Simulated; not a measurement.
**LiFeAs (P4/nmm): which magnetic order lies lowest**

Which of a few magnetic orders of LiFeAs (P4/nmm) is lowest at one geometry?

Computed with an electronic-structure code (DFT r²SCAN, scalar-relativistic, plane waves, PAW, unless a step's input says otherwise).

### Step 1. Starting point

The structure is tetragonal, space group P4/nmm (No. 129). The conventional cell has a = 3.685 Å, b = 3.685 Å, c = 6.588 Å, α = 90.00°, β = 90.00°, γ = 90.00°. Li (site symmetry 4mm) is surrounded by 5 As at 2.66 to 2.68 Å and 4 Fe at 2.93 Å. Fe (site symmetry -4m2) has 4 As at 2.47 Å and 4 Fe at 2.61 Å as nearest neighbours. Around As (site symmetry 4mm) lie 4 Fe at 2.47 Å and 5 Li at 2.66 to 2.68 Å.

Coordinates:

```cif
data_structure
_symmetry_space_group_name_H-M 'P4/nmm:1'
_symmetry_Int_Tables_number 129
_cell_length_a 3.6849
_cell_length_b 3.6849
_cell_length_c 6.5884
_cell_angle_alpha 90.000
_cell_angle_beta 90.000
_cell_angle_gamma 90.000
_cell_volume 89.46
loop_
_atom_site_label
_atom_site_type_symbol
_atom_site_symmetry_multiplicity
_atom_site_Wyckoff_symbol
_atom_site_fract_x
_atom_site_fract_y
_atom_site_fract_z
_atom_site_occupancy
Li1 Li 2 c 0.50000 0.00000 0.65412 1
Fe1 Fe 2 a 0.00000 0.00000 0.00000 1
As1 As 2 c 0.50000 0.00000 0.24991 1
```

This cell comes from an earlier session at r²SCAN: 14.910 Å³/atom at -0.02 GPa, on a 10×10×8 mesh.

### Step 2. Antiferromagnetic, in the cell as typed

input.yaml reads:

```yaml
crystal:
  lattice:
    - [3.6849033203, 0.0, 0.0]
    - [0.0, 3.6849033203, 0.0]
    - [0.0, 0.0, 6.5883978922]
  atoms:
    - { symbol: Li, position: [0.5, 0.0, 0.6541237899] }
    - { symbol: Li, position: [0.0, 0.5, 0.3458762101] }
    - { symbol: Fe, position: [0.0, 0.0, 0.0], spin: 2.5 }
    - { symbol: Fe, position: [0.5, 0.5, 0.0], spin: -2.5 }
    - { symbol: As, position: [0.5, 0.0, 0.2499148811] }
    - { symbol: As, position: [0.0, 0.5, 0.7500851189] }
basis:
  ecutwfc: 500
  ecutrho_ratio: 4
kpoints:
  mp_grid: { grid: [10, 10, 8] }
hamiltonian:
  xc: r2scan
scf:
  occupations: { method: gaussian, width: 0.05 }
  lower_state_search: "off"
output:
  forces: true
  stress: true
  eigenvalues: true
  populations: true
magnetization:
  spin_polarized: true
```

On the command line:

```console
$ dft run input.yaml --threads 4 --pin off --max-ram 10240MiB --backend cpu --events-out ev --progress --plain --runs-dir out
```

Standard output:

```text
Warning: RAYON_NUM_THREADS=4 ignored (pool sized by the plan → 4); use --threads N
Engine: dft, x86_64-unknown-linux-gnu
Pseudopotentials: kind: paw
Pseudopotential: Li, paw, valence charge 3, recommended cutoff 500 eV (meta_gga), Li.paw
Pseudopotential: Fe, paw, valence charge 16, recommended cutoff 500 eV (meta_gga), Fe.paw
Pseudopotential: As, paw, valence charge 15, recommended cutoff 500 eV (meta_gga), As.paw
Functional definition: r2SCAN
  parameter k0 = 0.174
  parameter k1 = 0.065
  parameter a1 = 4.9479
  exchange = r2scan_x(k0 = k0, k1 = k1, a1 = a1)
  correlation = r2scan_c
Crystal: 6 atoms, lattice volume = 89.461 Å³
Basis set: ecut = 500 eV, 2281 PW (Γ), exchange–correlation on 108×108×200 points (64 copies of the dense FFT grid, shifted against one another)
Bands: 44, of which v1, the nominal top of the filled ones, is band 34 counted from 1 (33 counted from 0)
Symmetry: 8 space group operations
Space group: P-4m2 (ITA 115), of the structure as read, at distance tolerance 4.5e-5 Å
Magnetic group: BNS 129.418 (UNI 1078), of the structure as read, at distance tolerance 4.5e-5 Å
k-points: 105 of 800 (time reversal used)
Non-local potential: Li, projectors of the file, l = 0: 3, l = 1: 2, l = 2: 1
Non-local potential: Fe, projectors of the file, l = 0: 3, l = 1: 2, l = 2: 3, l = 3: 1
Non-local potential: As, projectors of the file, l = 0: 2, l = 1: 2, l = 2: 3, l = 3: 1
PAW form: soft (Blöchl's): semilocal exchange-correlation on the pseudo side does not see the compensation charge
PAW frozen core: Fe, regenerated for the run's functional (the file was generated under x = pbe(κ = 0.804, μ = 0.2195149727645171), c = pbe(β = 0.06672455060314922))
PAW frozen core: As, regenerated for the run's functional (the file was generated under x = pbe(κ = 0.804, μ = 0.2195149727645171), c = pbe(β = 0.06672455060314922))
PAW one-centre angular grid: Li, 302 points (default); XC on 327 of its mesh's 2665 points in the sphere
PAW one-centre angular grid: Fe, 590 points (default); XC on 160 Gauss nodes
PAW one-centre angular grid: As, 590 points (default); XC on 160 Gauss nodes
Initial density: superposition of atomic densities (chi_scale 0.1, normalization cell, long waves kept (reshape's long-wave potential 0.09 eV rms))
Starting moments: Σ|m| = 5 μB on 2 of 6 sites
Starting magnetic order: antiferromagnet; an inversion exchanges its spin sublattices: spin-degenerate at every k-point
Initial wavefunctions: pseudopotential atomic-orbital guess
Functional: x = r2scan, c = r2scan; τ floored in thin density (d = 2e-4 eV/Å³)
SCF iter   1: F=-19042.345698 eV  HF=-19118.554813 eV  |F-HF|=7.62e1  |Δ(HF+E_count)|=         —  Δρ=1.33e-1 (↑1.33e-1 ↓1.33e-1)  dr2=8.10e1  dr2_τ=2.99e-1  dr2_m=3.08e0  M=0.000 μB ∫|m|=2.653 μB  β_m=0.30  ethr=3.10e-3  ⟨swp⟩=5.9  Hψ=32781  notcnv=0  defer=17
preconditioner: auto → Kerker (q_TF=auto, 2.606 Å⁻¹)  [metal: Δε(μ)=0.003 eV  Ē_g=8.775 eV  σ=0.050 eV  W_gap=0.04  n_scr=36 (ndim 8)  ℏωp=20.8 eV  f_vac=0.000  D(μ)=1.51/eV (n_scr^D=6)]
spin=Collinear: Kerker preconditioning applied to the charge; magnetization (m = ρ↑ − ρ↓) channel mixes plain (no charge-response kernel on spin).
SCF iter   2: F=-19109.095535 eV  HF=-19113.900797 eV  |F-HF|=4.81e0  |Δ(HF+E_count)|=    4.65e0  Δρ=5.53e-2 (↑5.53e-2 ↓5.53e-2)  dr2=5.76e0  dr2_τ=8.22e-2  dr2_m=2.34e-1  M=0.000 μB ∫|m|=4.771 μB  β_m=1.00  ethr=3.10e-3  ⟨swp⟩=3.3  Hψ=21611  notcnv=0  defer=992  κ⁻¹=1.0e0(r=1)
SCF iter   3: F=-19112.030992 eV  HF=-19113.140602 eV  |F-HF|=1.11e0  |Δ(HF+E_count)|=   7.60e-1  Δρ=1.66e-2 (↑1.66e-2 ↓1.66e-2)  dr2=2.18e0  dr2_τ=1.92e-2  dr2_m=8.50e-3  M=-0.001 μB ∫|m|=4.850 μB  β_m=1.00  ethr=3.10e-3  ⟨swp⟩=3.0  Hψ=19854  notcnv=0  defer=964  κ⁻¹=2.2e-3(r=2)
SCF iter   4: F=-19112.078552 eV  HF=-19113.350852 eV  |F-HF|=1.27e0  |Δ(HF+E_count)|=   2.10e-1  Δρ=1.64e-2 (↑1.64e-2 ↓1.63e-2)  dr2=1.40e0  dr2_τ=2.80e-3  dr2_m=3.56e-2  M=0.007 μB ∫|m|=5.003 μB  β_m=1.00  ethr=3.10e-3  ⟨swp⟩=3.0  Hψ=18377  notcnv=0  defer=968  κ⁻¹=2.3e-4(r=3)
SCF iter   5: F=-19113.455058 eV  HF=-19113.346303 eV  |F-HF|=1.09e-1  |Δ(HF+E_count)|=   4.55e-3  Δρ=1.45e-2 (↑1.45e-2 ↓1.24e-2)  dr2=1.50e-1  dr2_τ=2.57e-3  dr2_m=1.16e-1  M=-0.018 μB ∫|m|=5.368 μB  β_m=1.00  ethr=2.06e-3  ⟨swp⟩=2.0  Hψ=12078  notcnv=0  defer=972  κ⁻¹=9.5e-5(r=4)
SCF iter   6: F=-19113.392887 eV  HF=-19113.304505 eV  |F-HF|=8.84e-2  |Δ(HF+E_count)|=   4.18e-2  Δρ=1.04e-2 (↑4.06e-3 ↓1.04e-2)  dr2=1.76e-1  dr2_τ=8.71e-4  dr2_m=1.73e-2  M=0.112 μB ∫|m|=5.483 μB  β_m=0.30  ethr=2.21e-4  ⟨swp⟩=2.4  Hψ=14722  notcnv=0  defer=970  κ⁻¹=6.6e-5(r=5)
SCF iter   7: F=-19113.512954 eV  HF=-19113.411822 eV  |F-HF|=1.01e-1  |Δ(HF+E_count)|=   1.07e-1  Δρ=4.46e-3 (↑3.87e-3 ↓4.46e-3)  dr2=2.80e-2  dr2_τ=3.68e-4  dr2_m=6.89e-3  M=0.033 μB ∫|m|=5.497 μB  β_m=1.00  ethr=2.21e-4  ⟨swp⟩=2.3  Hψ=13116  notcnv=0  defer=970  κ⁻¹=3.9e-6(r=6)
SCF iter   8: F=-19113.535553 eV  HF=-19113.453033 eV  |F-HF|=8.25e-2  |Δ(HF+E_count)|=   4.12e-2  Δρ=3.76e-3 (↑3.22e-3 ↓3.76e-3)  dr2=8.10e-3  dr2_τ=1.77e-4  dr2_m=6.43e-3  M=0.028 μB ∫|m|=5.583 μB  β_m=1.00  ethr=4.12e-5  ⟨swp⟩=2.0  Hψ=14324  notcnv=0  defer=963  κ⁻¹=3.4e-6(r=7)
SCF iter   9: F=-19113.537291 eV  HF=-19113.480451 eV  |F-HF|=5.68e-2  |Δ(HF+E_count)|=   2.74e-2  Δρ=1.81e-3 (↑1.81e-3 ↓1.50e-3)  dr2=5.91e-3  dr2_τ=4.16e-5  dr2_m=1.42e-3  M=0.011 μB ∫|m|=5.619 μB  β_m=1.00  ethr=1.19e-5  ⟨swp⟩=2.0  Hψ=17732  notcnv=0  defer=962  κ⁻¹=2.3e-7(r=8)
SCF iter  10: F=-19113.546691 eV  HF=-19113.507355 eV  |F-HF|=3.93e-2  |Δ(HF+E_count)|=   2.69e-2  Δρ=2.12e-3 (↑2.12e-3 ↓1.70e-3)  dr2=1.05e-3  dr2_τ=3.03e-5  dr2_m=2.61e-3  M=0.010 μB ∫|m|=5.671 μB  β_m=1.00  ethr=8.70e-6  ⟨swp⟩=2.0  Hψ=17872  notcnv=0  defer=962  κ⁻¹=3.5e-6(r=8)
[... 4 lines left out ...]
spin-set hold released at iteration 13 (site moments contracting): the magnetisation degrees of freedom join the quasi-Newton model from the next iteration; the mixer history was flushed
[... 16 lines left out ...]
SCF iter  30: F=-19113.558060 eV  HF=-19113.558022 eV  |F-HF|=3.81e-5  |Δ(HF+E_count)|=   2.05e-4  Δρ=1.35e-4 (↑1.22e-4 ↓1.35e-4)  dr2=1.74e-5  dr2_τ=1.78e-7  dr2_m=8.15e-7  M=0.006 μB ∫|m|=5.901 μB  β_m=1.20  ethr=4.14e-8  ⟨swp⟩=2.5  Hψ=15709  notcnv=0  defer=964  κ⁻¹=1.5e-3(r=8)
SCF iter  31: F=-19113.558296 eV  HF=-19113.558282 eV  |F-HF|=1.44e-5  |Δ(HF+E_count)|=   2.59e-4  Δρ=6.81e-5 (↑5.45e-5 ↓6.81e-5)  dr2=4.37e-6  dr2_τ=8.45e-8  dr2_m=1.01e-6  M=0.007 μB ∫|m|=5.910 μB  β_m=1.20  ethr=2.56e-8  ⟨swp⟩=3.0  Hψ=22048  notcnv=0  defer=964  κ⁻¹=9.6e-4(r=8)
SCF iter  32: F=-19113.558298 eV  HF=-19113.558292 eV  |F-HF|=5.65e-6  |Δ(HF+E_count)|=   1.02e-5  Δρ=4.10e-5 (↑2.78e-5 ↓4.10e-5)  dr2=1.86e-6  dr2_τ=1.74e-8  dr2_m=2.65e-7  M=0.010 μB ∫|m|=5.910 μB  β_m=1.20  ethr=6.43e-9  ⟨swp⟩=2.2  Hψ=15913  notcnv=0  defer=966  κ⁻¹=9.6e-4(r=8)
SCF iter  33: F=-19113.558296 eV  HF=-19113.558286 eV  |F-HF|=9.74e-6  |Δ(HF+E_count)|=   5.98e-6  Δρ=4.53e-5 (↑4.53e-5 ↓4.01e-5)  dr2=6.95e-7  dr2_τ=1.20e-8  dr2_m=1.06e-6  M=0.008 μB ∫|m|=5.917 μB  β_m=1.20  ethr=2.74e-9  ⟨swp⟩=3.0  Hψ=22632  notcnv=0  defer=966  κ⁻¹=2.1e-3(r=8)
SCF iter  34: F=-19113.558303 eV  HF=-19113.558300 eV  |F-HF|=2.58e-6  |Δ(HF+E_count)|=   1.40e-5  Δρ=3.46e-5 (↑1.55e-5 ↓3.46e-5)  dr2=9.63e-7  dr2_τ=1.17e-8  dr2_m=2.64e-7  M=0.009 μB ∫|m|=5.914 μB  β_m=1.20  ethr=1.02e-9  ⟨swp⟩=3.0  Hψ=22679  notcnv=0  defer=966  κ⁻¹=1.5e-3(r=8)
SCF iter  35: F=-19113.558301 eV  HF=-19113.558298 eV  |F-HF|=2.66e-6  |Δ(HF+E_count)|=   1.66e-6  Δρ=2.33e-5 (↑2.33e-5 ↓1.52e-5)  dr2=3.58e-7  dr2_τ=4.39e-9  dr2_m=1.82e-7  M=0.007 μB ∫|m|=5.915 μB  β_m=1.20  ethr=1.02e-9  ⟨swp⟩=3.0  Hψ=18481  notcnv=0  defer=966  κ⁻¹=7.3e-4(r=8)
SCF iter  36: F=-19113.558301 eV  HF=-19113.558300 eV  |F-HF|=8.59e-7  |Δ(HF+E_count)|=   1.59e-6  Δρ=2.18e-5 (↑1.26e-5 ↓2.18e-5)  dr2=4.52e-7  dr2_τ=5.07e-9  dr2_m=1.10e-7  M=0.006 μB ∫|m|=5.914 μB  β_m=1.20  ethr=5.27e-10  ⟨swp⟩=3.0  Hψ=21050  notcnv=0  defer=962  κ⁻¹=3.3e-4(r=8)
SCF iter  37: F=-19113.558300 eV  HF=-19113.558299 eV  |F-HF|=8.20e-7  |Δ(HF+E_count)|=   6.20e-7  Δρ=1.59e-5 (↑1.59e-5 ↓1.05e-5)  dr2=2.30e-7  dr2_τ=2.56e-9  dr2_m=5.48e-8  M=0.005 μB ∫|m|=5.914 μB  β_m=1.20  ethr=5.27e-10  ⟨swp⟩=2.7  Hψ=15721  notcnv=0  defer=962  κ⁻¹=3.0e-4(r=8)
SCF iter  38: F=-19113.558299 eV  HF=-19113.558299 eV  |F-HF|=3.91e-7  |Δ(HF+E_count)|=   4.04e-7  Δρ=1.01e-5 (↑1.01e-5 ↓5.90e-6)  dr2=6.82e-8  dr2_τ=9.36e-10  dr2_m=2.15e-8  M=0.002 μB ∫|m|=5.914 μB  β_m=1.20  ethr=1.47e-10  ⟨swp⟩=9.5  Hψ=52149  notcnv=0  κ⁻¹=8.9e-5(r=8)
SCF iter  39: F=-19113.558299 eV  HF=-19113.558299 eV  |F-HF|=6.68e-8  |Δ(HF+E_count)|=   3.25e-7  Δρ=3.97e-6 (↑3.85e-6 ↓3.97e-6)  dr2=2.85e-8  dr2_τ=2.86e-10  dr2_m=1.04e-9  M=0.000 μB ∫|m|=5.914 μB  ethr=1.00e-10  ⟨swp⟩=6.0  Hψ=38210  notcnv=0
SCF 1 converged in 39 iterations: F = -19113.558299 eV  dr2 = 2.85e-8
this state was not tested for a lower state beside it, because the mixer in use, unlike msr1, does not test its closes by its own steps (another_mixer; see scf.mixing.algorithm and scf.lower_state_search)
SCF converged after 39 iterations
Magnetization: 0.0002 μB (34.0001 up, 33.9999 down)
Absolute magnetization: 5.9207 μB (∫|ρ↑−ρ↓|, with the PAW one-centre terms)
Spin contamination: 2.6906 ħ² per cell (⟨S²⟩ above its minimum at these occupations)
Per-site moments (μB) at R_I (Å): [(3.3479959730998725e-6, 1.0985242631328827), (3.347995972704395e-6, 1.0985242631328824), (2.6617632787166494, 1.0192772109127244), (-2.6616951375940947, 1.0192772109127244), (2.6625463114143758e-5, 1.0192772109127244), (2.6625463113261614e-5, 1.0192772109127244)]
Free energy (F): -19113.558299 eV
Harris-Foulkes:  -19113.558299 eV  (|F-HF|=6.68e-8)
Internal energy: -19113.553514 eV  (E = F + TS)
E sigma→0 (E₀):  -19113.555907 eV
Entropy (-TS):   -0.004785 eV (-0.797 meV/atom)
Fermi energy:    10.889967 eV
--- Per-component energies (eV) ---
  E_band       = -1332.650956
  E_kinetic    = 950.420423
  E_local      = -11260.500242  (includes V_loc(G=0)·N_el)
  E_nonlocal   = -955.845043
  E_hartree    = 5336.561084
  E_xc         = -396.213565
  E_vxc        = -535.165496  (∫ρ·V_xc dr)
  E_paw        = -6499.882763  (= ΣΔE_a)
  E_vpaw       = -239.444305  (= ΣTr[D̂ρ^β])
  E_aug_tail   = 0.000337  (compensation charges beyond the density's cutoff)
  E_vtau       = 34.757402  (kinetic-family band-sum trace: ∫τ·v_τ [+ j·A + Jᵃ·Aᵃ] dr)
  E_ewald      = -6284.599980
  E_core_change = -3.493765  (= ΣΔE_core)
  E_smearing   = -0.004785  (= −TS)
  E_closure    = -0.000000  (closes the sum)
  Σ components = -19113.558299   (vs F -19113.558299, Δ=0.00e0)
--- Forces (eV/Å), atoms counted from 1 ---
  atom   1  Li    -0.00000000     0.00000000    -0.02911531
  atom   2  Li     0.00000000     0.00000000     0.02911531
  atom   3  Fe    -0.00000000     0.00000000     0.00000000
  atom   4  Fe     0.00000000     0.00000000     0.00000000
  atom   5  As     0.00000000     0.00000000    -0.84605046
  atom   6  As    -0.00000000     0.00000000     0.84605046
  max |Σ_I F_I| component: 1.11e-16 eV/Å
--- Stress (GPa, compression-positive) ---
        3.303497       0.000000      -0.000000
        0.000000       3.303497       0.000000
       -0.000000       0.000000      -4.802750
  P = ⅓ Tr σ = 0.6014 GPa (6.014 kbar)
--- Band table (eV; the first three rows and the last of 210) ---
[... 4 lines left out ...]
--- Löwdin populations: 6 sites ---
  site symbol       q [e]    m [muB]
     0     Li      2.3962     0.0000
     1     Li      2.3962     0.0000
     2     Fe     15.4111     2.6946
     3     Fe     15.4112    -2.6945
     4     As     15.8887     0.0000
     5     As     15.8887     0.0000
  spilling = 0.008940 (of n_electrons = 68.000000)
```

Wall time 85 s (4 threads of Intel Xeon 6975P-C (Granite Rapids), shared host); peak memory 1.1 GiB.

This gives: volume 14.910 Å³/atom, pressure 0.60 GPa, metallic, moments in the atoms' spheres Fe 2.66, -2.66 μB.

In this order, neighbours among magnetic atoms: 0 of 4 parallel, 4 of 4 parallel (shell by shell, nearest first).

(Continued in part 2 of 4.)
